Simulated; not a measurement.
# C2HCl3Zr: trial inputs and their diagnosis

4 inputs were typed for C2HCl3Zr. Each is run as it stands; the log then has to tell whether the result can be used.

Computed with an electronic-structure code, Gaussian basis. Level: the settings change from run to run.

## 1. The geometry

An earlier PBE0-D4 in a triple-zeta def2 set relaxation fixed the geometry. Zr takes a core potential in def2 sets; no spin-orbit term is included.

SMILES `C#[C][Zr]([Cl])([Cl])[Cl]`, 7 atoms, charge 0, spin multiplicity 1.

Atoms are counted from 1 here; the program's logs count them from 0.

Bond lengths: C1–C2 1.216 Å, C1–H7 1.068 Å, C2–Zr3 2.151 Å, Zr3–Cl4 2.320 Å, Zr3–Cl5 2.320 Å, Zr3–Cl6 2.320 Å. Angles: C2–C1–H7 180.0°, C1–C2–Zr3 180.0°, C2–Zr3–Cl4 108.1°, C2–Zr3–Cl5 108.1°, C2–Zr3–Cl6 108.1°, Cl4–Zr3–Cl5 110.8°, Cl4–Zr3–Cl6 110.8°, Cl5–Zr3–Cl6 110.8°.

## 2. Attempt 1

Contents of in.yaml:

```yaml
crystal:
  periodic: [false, false, false]
  atoms:
    - {symbol: C, position_ang: [1.948437, -1.240794, 0.178619]}
    - {symbol: C, position_ang: [1.072432, -0.506783, 0.448105]}
    - {symbol: Zr, position_ang: [-1.157834, 0.595758, -0.138399]}
    - {symbol: Cl, position_ang: [-3.028508, -0.800145, -0.781931]}
    - {symbol: Cl, position_ang: [-0.390089, 2.218444, -1.833114]}
    - {symbol: Cl, position_ang: [-1.408901, 1.642252, 1.833396]}
    - {symbol: H, position_ang: [2.540389, -1.678193, 0.249951]}
basis:
  gaussian: {orbitals: STO-3G, fitting: {mean_field: cc-pVTZ-jkfit}}
hamiltonian: {xc: {name: BHLYP}, dispersion: d4}
output: {forces: true}
```

Launch:

```sh
$ dft run in.yaml --threads 4 --pin off --events-out ev --progress --plain --max-ram 10444MiB
```

What it wrote:

```text
Functional definition: BHLYP
  name "BHLYP"
  cite "Becke, J. Chem. Phys. 98, 1372 (1993) doi:10.1063/1.464304"
  cite "Becke, Phys. Rev. A 38, 3098 (1988) doi:10.1103/PhysRevA.38.3098"
  cite "Lee, Yang & Parr, Phys. Rev. B 37, 785 (1988) doi:10.1103/PhysRevB.37.785"
  parameter a = 0.5
  exchange = (1 - a)*b88_x + a*exact_x
  correlation = lyp_c
Error: <dir> the basis set cc-pVTZ-JKFIT has no functions for Zr
```

It took 0.05 s on 4 threads of Arm Neoverse V1, shared host.

Diagnosis: The program refused the input. The fitting set named has no entry for an element of this molecule. Cure: leave the fitting key out, or name a set that covers all elements and suits the basis. Its coordinates are also moved off the relaxed structure.

## 3. Attempt 2

Contents of in.yaml:

```yaml
crystal:
  periodic: [false, false, false]
  atoms:
    - {symbol: C, position_ang: [1.694555, -1.289090, 0.014958]}
    - {symbol: C, position_ang: [0.846237, -0.627816, 0.232312]}
    - {symbol: Zr, position_ang: [-1.021496, 0.866589, -0.100592]}
    - {symbol: Cl, position_ang: [-2.531582, -1.040955, -0.390007]}
    - {symbol: D, position_ang: [-0.630145, 2.624005, -1.828182]}
    - {symbol: Cl, position_ang: [-1.284216, 1.777827, 1.731244]}
    - {symbol: H, position_ang: [2.480252, -1.894076, 0.461174]}
basis:
  gaussian: {orbitals: x2c-TZVPPall}
hamiltonian: {xc: {name: B97}}
```

The command is unchanged.

What it wrote:

```text
Error: YAML parse error: error: line 8 column 16: `D` is not an element symbol (H … Og, case-exact)
  --> <input>:8:16
   |
 6 |     - {symbol: Zr, position_ang: [-1.021496, 0.866589, -0.100592]}
 7 |     - {symbol: Cl, position_ang: [-2.531582, -1.040955, -0.390007]}
 8 |     - {symbol: D, position_ang: [-0.630145, 2.624005, -1.828182]}
   |                ^ `D` is not an element symbol (H … Og, case-exact)
 9 |     - {symbol: Cl, position_ang: [-1.284216, 1.777827, 1.731244]}
10 |     - {symbol: H, position_ang: [2.480252, -1.894076, 0.461174]}
   |
```

It took 0.05 s on 4 threads of Arm Neoverse V1, shared host.

Diagnosis: The program refused the input. An element symbol is wrong. Its coordinates are also moved off the relaxed structure (shortest distance 1.09 Å, against 1.07 Å), and have to be restored too. To mend it, correct the symbol.

## 4. Attempt 3

Contents of in.yaml:

```yaml
crystal:
  periodic: [false, false, false]
  atoms:
    - {symbol: C, position_ang: [1.848778, -1.264334, 0.254327]}
    - {symbol: C, position_ang: [0.851676, -0.582445, 0.117296]}
    - {symbol: Zr, position_ang: [-0.912151, 0.623705, -0.125441]}
    - {symbol: Cl, position_ang: [-2.674591, -0.778479, -0.680789]}
    - {symbol: Cl, position_ang: [-0.512559, 2.154367, -1.821961]}
    - {symbol: Cl, position_ang: [-1.325607, 1.710388, 1.881782]}
    - {symbol: H, position_ang: [2.724453, -1.863212, 0.374787]}
basis:
  gaussian: {orbitals: ANO-RCC-VTZP, final_grid: {core_spheres: 20, valence_spheres: 16, degree: 47}, point_charges: [{charge: 0.50, position_ang: [6.904, -0.996, 0.290]}]}
magnetization: {spin_polarized: true, initial_magnetization: 1}
hamiltonian: {xc: {name: r2SCAN0}, dispersion: d3bj}
accuracy: high
scf: {lower_state_search: full}
output: {forces: true}
```

Same command.

What it wrote:

```text
Error: a molecule whose nuclei and cores have a total charge of 104 cannot have a net charge of 0 together with 1 unpaired electrons
```

It took 0.05 s on 4 threads of Arm Neoverse V1, shared host.

What is wrong: The program refused the input. The number of unpaired electrons doesn't fit the electron count. To mend it, make charge and initial_magnetization agree: an even electron count takes an even number of unpaired electrons, and remove the point charge.

## 5. Attempt 4

Contents of in.yaml:

```yaml
crystal:
  periodic: [false, false, false]
  atoms:
    - {symbol: C, position_ang: [1.797240, -1.199566, 0.249086]}
    - {symbol: C, position_ang: [0.917521, -0.471892, 0.214332]}
    - {symbol: Zr, position_ang: [-0.871379, 0.693785, -0.226489]}
    - {symbol: Cl, position_ang: [-2.811581, -0.913408, -0.796845]}
    - {symbol: Cl, position_ang: [-0.556723, 2.244064, -1.798264]}
    - {symbol: Cl, position_ang: [-1.431044, 1.705748, 1.933408]}
    - {symbol: H, position_ang: [2.732349, -1.738415, 0.224442]}
basis:
  gaussian: {orbitals: cc-pVTZ-PP}
hamiltonian: {xc: {name: PBEsol}, dispersion: d4}
accuracy: high
scf: {lower_state_search: full}
```

Launched as before.

What it wrote:

```text
Functional definition: PBEsol
  name "PBEsol"
  cite "Perdew et al., Phys. Rev. Lett. 100, 136406 (2008) doi:10.1103/PhysRevLett.100.136406"
  cite "Perdew, Burke & Ernzerhof, Phys. Rev. Lett. 77, 3865 (1996) doi:10.1103/PhysRevLett.77.3865"
  parent pbesol
  exchange = pbesol_x
  correlation = pbesol_c
Error: <dir> the basis set cc-pVTZ-PP has no functions for C
```

Run time: 0.05 s. Hardware: 4 threads of Arm Neoverse V1, shared host.

**Diagnosis.** Refused before any calculation. The basis set is misnamed or doesn't suit the job. Its coordinates are also moved off the relaxed structure (shortest distance 1.08 Å, against 1.07 Å), and have to be restored too. To mend it, name an orbital basis set that the library holds for every element here.

## 6. Summary

```
attempt                 level    ended                                                               cause    time
      1          BHLYP/STO-3G  refused  the fitting set named has no entry for an element of this molecule  0.05 s
      2      B97/x2c-TZVPPall  refused                                          an element symbol is wrong  0.05 s
      3  r2SCAN0/ANO-RCC-VTZP  refused     the number of unpaired electrons doesn't fit the electron count  0.05 s
      4     PBEsol/cc-pVTZ-PP  refused                   the basis set is misnamed or doesn't suit the job  0.05 s
```

4 refused. A refusal costs next to no computing time.
